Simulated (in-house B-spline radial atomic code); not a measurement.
# Fr²³⁺: excited configurations

Aim: the energies of several excited configurations of Fr²³⁺ above a reference configuration, each from its own self-consistent run.

Method: Dirac-Hartree-Fock, average of configuration, Fermi nucleus, basis-set limit. Code: in-house B-spline radial atomic code version 1.

## 1. What is computed

* element: francium (Z = 87)
* charge: +23
* electrons: 64
* configuration: [Kr] 4d10 4f14 5s2 5p2
* Hamiltonian: Dirac-Coulomb
* nucleus: Fermi, rms radius 5.695 fm

The outer shells:

[Kr] 4d10 4f14 5s2 5p2
```
[Kr] core
4d [↑↓][↑↓][↑↓][↑↓][↑↓]
4f [↑↓][↑↓][↑↓][↑↓][↑↓][↑↓][↑↓]
5s [↑↓]
5p [↑ ][↑ ][  ]
```

The boxes draw the filling by Hund's rule, which heavy ions in jj coupling don't follow; these runs average over all states of the configuration.

Settings, as recorded:

```ini
Z = 87
electrons = 64.0
configuration = [Kr] 4d10 4f14 5s2 5p2
hamiltonian = dirac
method = hf
spin_polarised = False
nucleus = fermi
rms_radius = 5.6951
mass_number = 223
atomic_mass = 223.019734241
speed_of_light = 137.035999084
```

This reference run was done before. Its total energy is -24100.136113 hartree, and its levels are (the highest eight at most):

```
orbital  occupation  energy (eV)  <r> (bohr)
  4p3/2           4     -1404.14      0.3807
  4d3/2           4     -1165.29      0.3792
  4d5/2           6     -1132.42      0.3894
  4f5/2           6      -820.17      0.3804
  4f7/2           8      -812.06      0.3854
  5s1/2           2      -732.77      0.6987
  5p1/2    0.666667      -676.56      0.7190
  5p3/2     1.33333      -629.37      0.7716
```

## 2. Run with [Kr] 4d10 4f13 5s2 5p2 7d1

The settings differ from step 1 so:

```diff
@@ -2,3 +2,3 @@
 electrons = 64.0
-configuration = [Kr] 4d10 4f14 5s2 5p2
+configuration = [Kr] 4d10 4f13 5s2 5p2 7d1
 hamiltonian = dirac
```

From the run's result record (rounded, not every field):

```text
status: converged
iterations: 9
energy [hartree]: {"total": -24078.6261719, "kinetic": 28688.9767883, "nuclear": -60033.2795399, "coulomb": 7662.76267282, "exact_exchange": -397.086093203}
breit [hartree]: {"gaunt": 34.10581, "retardation": -3.600977, "frequency_dependence": -0.7568474}
qed [hartree]: {"self_energy": 26.72792, "uehling": -6.140157, "wichmann_kroll": 0.3056137}
recoil [hartree]: 0.03476879
total_with_corrections [hartree]: -24027.9500455
orbitals [hartree, bohr; first row names the columns]:
  - ["name", "occ", "eps", "<r>"]
  - ["1s1/2", 2.0, -3765.3554, 0.014802]
  - ["2s1/2", 2.0, -713.14248, 0.061443]
  - ["2p1/2", 2.0, -686.17551, 0.050169]
  - ["2p3/2", 4.0, -579.08147, 0.05968]
  - ["3s1/2", 2.0, -195.3826, 0.15946]
  - ["3p1/2", 2.0, -183.21283, 0.15045]
  - ["3p3/2", 4.0, -158.5784, 0.16752]
  - ["3d3/2", 4.0, -139.15694, 0.14517]
  - ["3d5/2", 6.0, -134.0622, 0.1503]
  - ["4s1/2", 2.0, -64.844455, 0.34707]
  - ["4p1/2", 2.0, -59.382026, 0.34687]
  - ["4p3/2", 4.0, -52.94406, 0.37906]
  - ["4d3/2", 4.0, -44.148221, 0.37687]
  - ["4d5/2", 6.0, -42.924226, 0.38686]
  - ["4f5/2", 5.5714, -31.524732, 0.37576]
  - ["4f7/2", 7.4286, -31.220508, 0.38058]
  - ["5s1/2", 2.0, -27.786201, 0.69072]
  - ["5p1/2", 0.66667, -25.695684, 0.70962]
  - ["5p3/2", 1.3333, -23.898317, 0.76089]
  - ["7d3/2", 0.4, -8.3237041, 2.0613]
  - ["7d5/2", 0.6, -8.2428621, 2.0824]
sum_r [bohr^k]: {"-1": 690.132, "1": 19.86037, "2": 12.68237}
energy_minus_base [hartree]: 21.5099411
energy_minus_base_with_corrections [hartree]: 21.5144586
```

Run time: 2.1 s. Hardware: 1 thread, shared host.

energy_minus_base is the energy less that of the reference run.

Radial density 4πr²n(r) and radial functions P(r) = rR(r):

```csv
r (bohr),4πr²n,4f7/2,5p3/2,7d5/2
0.00167,33.69,0.0000,0.0069,0.0000
0.00260,56.86,0.0000,0.0154,0.0001
0.00404,87.53,0.0000,0.0333,0.0004
0.00628,117.8,0.0000,0.0695,0.0013
0.00976,131.1,0.0002,0.1368,0.0042
0.0152,120.4,0.0011,0.2455,0.0132
0.0236,119.3,0.0054,0.3731,0.0377
0.0367,156.0,0.0238,0.4152,0.0952
0.0570,155.1,0.0930,0.1756,0.1938
0.0886,133.6,0.3042,-0.3631,0.2721
0.138,155.5,0.7793,-0.5377,0.1427
0.214,94.46,1.4211,0.3179,-0.2416
0.333,106.3,1.6861,0.7842,-0.2995
0.517,45.89,1.1499,-0.6112,0.3497
0.803,9.937,0.3671,-1.3815,0.2046
1.25,0.9092,0.0355,-0.4465,-0.6235
1.94,0.5401,0.0005,-0.0214,0.7212
3.02,0.1960,0.0000,0.0000,0.4502
4.69,0.0001248,0.0000,0.0000,0.0116
7.29,5.691e-12,0.0000,0.0000,0.0000
```

On the record's full grid the radial density has clear maxima near r = 0.0098, 0.046, 0.14, 0.33, 2.4 bohr.

## 3. Run with [Kr] 4d10 4f14 5s2 5p1 8g1

The settings differ from step 2 so:

```diff
@@ -2,3 +2,3 @@
 electrons = 64.0
-configuration = [Kr] 4d10 4f13 5s2 5p2 7d1
+configuration = [Kr] 4d10 4f14 5s2 5p1 8g1
 hamiltonian = dirac
```

Main fields:

```text
status: converged
iterations: 9
energy [hartree]: {"total": -24081.1449971, "kinetic": 28687.5277961, "nuclear": -60063.525887, "coulomb": 7694.91482203, "exact_exchange": -400.061728214}
breit [hartree]: {"gaunt": 34.07222, "retardation": -3.595265, "frequency_dependence": -0.7551542}
qed [hartree]: {"self_energy": 26.72117, "uehling": -6.139419, "wichmann_kroll": 0.3055724}
recoil [hartree]: 0.03474099
total_with_corrections [hartree]: -24030.5011286
orbitals [hartree, bohr; first row names the columns]:
  - ["name", "occ", "eps", "<r>"]
  - ["1s1/2", 2.0, -3764.9699, 0.014802]
  - ["2s1/2", 2.0, -712.62842, 0.061438]
  - ["2p1/2", 2.0, -685.68508, 0.050164]
  - ["2p3/2", 4.0, -578.56805, 0.059674]
  - ["3s1/2", 2.0, -194.74948, 0.15946]
  - ["3p1/2", 2.0, -182.58503, 0.15045]
  - ["3p3/2", 4.0, -157.94895, 0.16755]
  - ["3d3/2", 4.0, -138.54688, 0.14519]
  - ["3d5/2", 6.0, -133.44888, 0.15032]
  - ["4s1/2", 2.0, -64.37385, 0.34798]
  - ["4p1/2", 2.0, -58.916667, 0.34793]
  - ["4p3/2", 4.0, -52.527426, 0.3804]
  - ["4d3/2", 4.0, -43.760407, 0.37859]
  - ["4d5/2", 6.0, -42.549479, 0.38875]
  - ["4f5/2", 6.0, -31.079538, 0.37924]
  - ["4f7/2", 8.0, -30.780619, 0.38421]
  - ["5s1/2", 2.0, -27.608353, 0.69474]
  - ["5p1/2", 0.33333, -25.612314, 0.71432]
  - ["5p3/2", 0.66667, -23.852777, 0.76593]
  - ["8g7/2", 0.44444, -4.700512, 3.389]
  - ["8g9/2", 0.55556, -4.699299, 3.3904]
sum_r [bohr^k]: {"-1": 690.4797, "1": 20.9016, "2": 20.57998}
energy_minus_base [hartree]: 18.9911159
energy_minus_base_with_corrections [hartree]: 18.9633755
```

Run time: 2.2 s. Hardware: 1 thread, shared host.

## 4. [Kr] 4d10 4f14 5s2 5p1 5g1

The settings differ from step 3 so:

```diff
@@ -2,3 +2,3 @@
 electrons = 64.0
-configuration = [Kr] 4d10 4f14 5s2 5p1 8g1
+configuration = [Kr] 4d10 4f14 5s2 5p1 5g1
 hamiltonian = dirac
```

Main fields:

```text
status: converged
iterations: 9
energy [hartree]: {"total": -24088.50492, "kinetic": 28694.7782271, "nuclear": -60118.1999665, "coulomb": 7735.09708302, "exact_exchange": -400.180263624}
breit [hartree]: {"gaunt": 34.0717, "retardation": -3.595283, "frequency_dependence": -0.7551443}
qed [hartree]: {"self_energy": 26.72077, "uehling": -6.139335, "wichmann_kroll": 0.3055684}
recoil [hartree]: 0.03474653
total_with_corrections [hartree]: -24037.8618987
orbitals [hartree, bohr; first row names the columns]:
  - ["name", "occ", "eps", "<r>"]
  - ["1s1/2", 2.0, -3764.3397, 0.014802]
  - ["2s1/2", 2.0, -711.99605, 0.061438]
  - ["2p1/2", 2.0, -685.05329, 0.050164]
  - ["2p3/2", 4.0, -577.93583, 0.059674]
  - ["3s1/2", 2.0, -194.11267, 0.15946]
  - ["3p1/2", 2.0, -181.9488, 0.15045]
  - ["3p3/2", 4.0, -157.31178, 0.16754]
  - ["3d3/2", 4.0, -137.91085, 0.14518]
  - ["3d5/2", 6.0, -132.81256, 0.15032]
  - ["4s1/2", 2.0, -63.728979, 0.348]
  - ["4p1/2", 2.0, -58.272483, 0.34794]
  - ["4p3/2", 4.0, -51.883676, 0.38045]
  - ["4d3/2", 4.0, -43.118137, 0.37867]
  - ["4d5/2", 6.0, -41.907529, 0.38886]
  - ["4f5/2", 6.0, -30.44058, 0.37952]
  - ["4f7/2", 8.0, -30.141852, 0.38452]
  - ["5s1/2", 2.0, -27.011223, 0.69653]
  - ["5p1/2", 0.33333, -25.02192, 0.71659]
  - ["5p3/2", 0.66667, -23.278444, 0.76891]
  - ["5g7/2", 0.44444, -12.062494, 1.0338]
  - ["5g9/2", 0.55556, -12.061945, 1.0341]
sum_r [bohr^k]: {"-1": 691.1081, "1": 18.55746, "2": 8.717882}
energy_minus_base [hartree]: 11.631193
energy_minus_base_with_corrections [hartree]: 11.6026054
```

It took 1.8 s on 1 thread, shared host.

## 5. [Kr] 4d10 4f13 5s2 5p2 7f1

The settings differ from step 4 so:

```diff
@@ -2,3 +2,3 @@
 electrons = 64.0
-configuration = [Kr] 4d10 4f14 5s2 5p1 5g1
+configuration = [Kr] 4d10 4f13 5s2 5p2 7f1
 hamiltonian = dirac
```

Main fields:

```text
status: converged
iterations: 9
energy [hartree]: {"total": -24077.5120336, "kinetic": 28687.7596682, "nuclear": -60028.6100189, "coulomb": 7660.41156498, "exact_exchange": -397.073247854}
breit [hartree]: {"gaunt": 34.10307, "retardation": -3.600543, "frequency_dependence": -0.7568364}
qed [hartree]: {"self_energy": 26.72788, "uehling": -6.140171, "wichmann_kroll": 0.3056144}
recoil [hartree]: 0.03476644
total_with_corrections [hartree]: -24026.8382511
orbitals [hartree, bohr; first row names the columns]:
  - ["name", "occ", "eps", "<r>"]
  - ["1s1/2", 2.0, -3765.4094, 0.014802]
  - ["2s1/2", 2.0, -713.19008, 0.061443]
  - ["2p1/2", 2.0, -686.22491, 0.050168]
  - ["2p3/2", 4.0, -579.12912, 0.05968]
  - ["3s1/2", 2.0, -195.41728, 0.15946]
  - ["3p1/2", 2.0, -183.24842, 0.15044]
  - ["3p3/2", 4.0, -158.61318, 0.16752]
  - ["3d3/2", 4.0, -139.19322, 0.14517]
  - ["3d5/2", 6.0, -134.09805, 0.1503]
  - ["4s1/2", 2.0, -64.878615, 0.34708]
  - ["4p1/2", 2.0, -59.416097, 0.34688]
  - ["4p3/2", 4.0, -52.978623, 0.37906]
  - ["4d3/2", 4.0, -44.182099, 0.37689]
  - ["4d5/2", 6.0, -42.958151, 0.38689]
  - ["4f5/2", 5.5714, -31.559718, 0.37576]
  - ["4f7/2", 7.4286, -31.255537, 0.38057]
  - ["5s1/2", 2.0, -27.820409, 0.69074]
  - ["5p1/2", 0.66667, -25.729817, 0.70965]
  - ["5p3/2", 1.3333, -23.932624, 0.76089]
  - ["7f5/2", 0.42857, -7.1731748, 2.2705]
  - ["7f7/2", 0.57143, -7.1520382, 2.2778]
sum_r [bohr^k]: {"-1": 690.0784, "1": 20.06134, "2": 13.71191}
energy_minus_base [hartree]: 22.6240794
energy_minus_base_with_corrections [hartree]: 22.626253
```

Wall time 2 s (1 thread, shared host).

## 6. Configuration [Kr] 4d10 4f13 5s2 5p2 5f1

The settings differ from step 5 so:

```diff
@@ -2,3 +2,3 @@
 electrons = 64.0
-configuration = [Kr] 4d10 4f13 5s2 5p2 7f1
+configuration = [Kr] 4d10 4f13 5s2 5p2 5f1
 hamiltonian = dirac
```

Main fields:

```text
status: converged
iterations: 9
energy [hartree]: {"total": -24085.9272572, "kinetic": 28695.8659355, "nuclear": -60084.3211937, "coulomb": 7699.87728864, "exact_exchange": -397.349287567}
breit [hartree]: {"gaunt": 34.10325, "retardation": -3.600707, "frequency_dependence": -0.7567503}
qed [hartree]: {"self_energy": 26.72685, "uehling": -6.139986, "wichmann_kroll": 0.3056053}
recoil [hartree]: 0.03477346
total_with_corrections [hartree]: -24035.2542165
orbitals [hartree, bohr; first row names the columns]:
  - ["name", "occ", "eps", "<r>"]
  - ["1s1/2", 2.0, -3764.7643, 0.014802]
  - ["2s1/2", 2.0, -712.53529, 0.061442]
  - ["2p1/2", 2.0, -685.57231, 0.050168]
  - ["2p3/2", 4.0, -578.4747, 0.059679]
  - ["3s1/2", 2.0, -194.76085, 0.15946]
  - ["3p1/2", 2.0, -182.59209, 0.15045]
  - ["3p3/2", 4.0, -157.95911, 0.16753]
  - ["3d3/2", 4.0, -138.53795, 0.14518]
  - ["3d5/2", 6.0, -133.4431, 0.15031]
  - ["4s1/2", 2.0, -64.261492, 0.34722]
  - ["4p1/2", 2.0, -58.799588, 0.34703]
  - ["4p3/2", 4.0, -52.369466, 0.37928]
  - ["4d3/2", 4.0, -43.573401, 0.3772]
  - ["4d5/2", 6.0, -42.351593, 0.38723]
  - ["4f5/2", 5.5714, -30.952941, 0.37635]
  - ["4f7/2", 7.4286, -30.649838, 0.3812]
  - ["5s1/2", 2.0, -27.302185, 0.6931]
  - ["5p1/2", 0.66667, -25.22199, 0.71258]
  - ["5p3/2", 1.3333, -23.445358, 0.76454]
  - ["5f5/2", 0.42857, -15.624555, 0.91408]
  - ["5f7/2", 0.57143, -15.554589, 0.9194]
sum_r [bohr^k]: {"-1": 690.7187, "1": 18.72827, "2": 8.856174}
energy_minus_base [hartree]: 14.2088559
energy_minus_base_with_corrections [hartree]: 14.2102876
```

Wall time 1.7 s (1 thread, shared host).

## 7. Energies above the reference

| net move | configuration | energy above the reference (eV) | with Breit, QED, recoil (eV) | largest <r> (bohr) |
| --- | --- | --- | --- | --- |
| 5p → 5g | [Kr] 4d10 4f14 5s2 5p1 5g1 | 316.50 | 315.72 | 1.03 |
| 4f → 5f | [Kr] 4d10 4f13 5s2 5p2 5f1 | 386.64 | 386.68 | 0.919 |
| 5p → 8g | [Kr] 4d10 4f14 5s2 5p1 8g1 | 516.77 | 516.02 | 3.39 |
| 4f → 7d | [Kr] 4d10 4f13 5s2 5p2 7d1 | 585.32 | 585.44 | 2.08 |
| 4f → 7f | [Kr] 4d10 4f13 5s2 5p2 7f1 | 615.63 | 615.69 | 2.28 |

Quantum defects of the promoted electron, δ = n − ζ/√(−2ε) with ζ = 24 and ε its orbital energy in hartree:

| promotion | δ |
| --- | --- |
| 5p → 8g | 0.172 |
| 4f → 7d | 1.101 |
| 4f → 7f | 0.658 |

At the bottom stands 5p → 5g (316.50 eV), at the top 4f → 7f (615.63 eV). Two partly filled shells share a symmetry and can mix in the average, which may lower the energy, for: 4f → 5f; 4f → 7f. These are averages over configurations, without correlation, not spectroscopic levels.
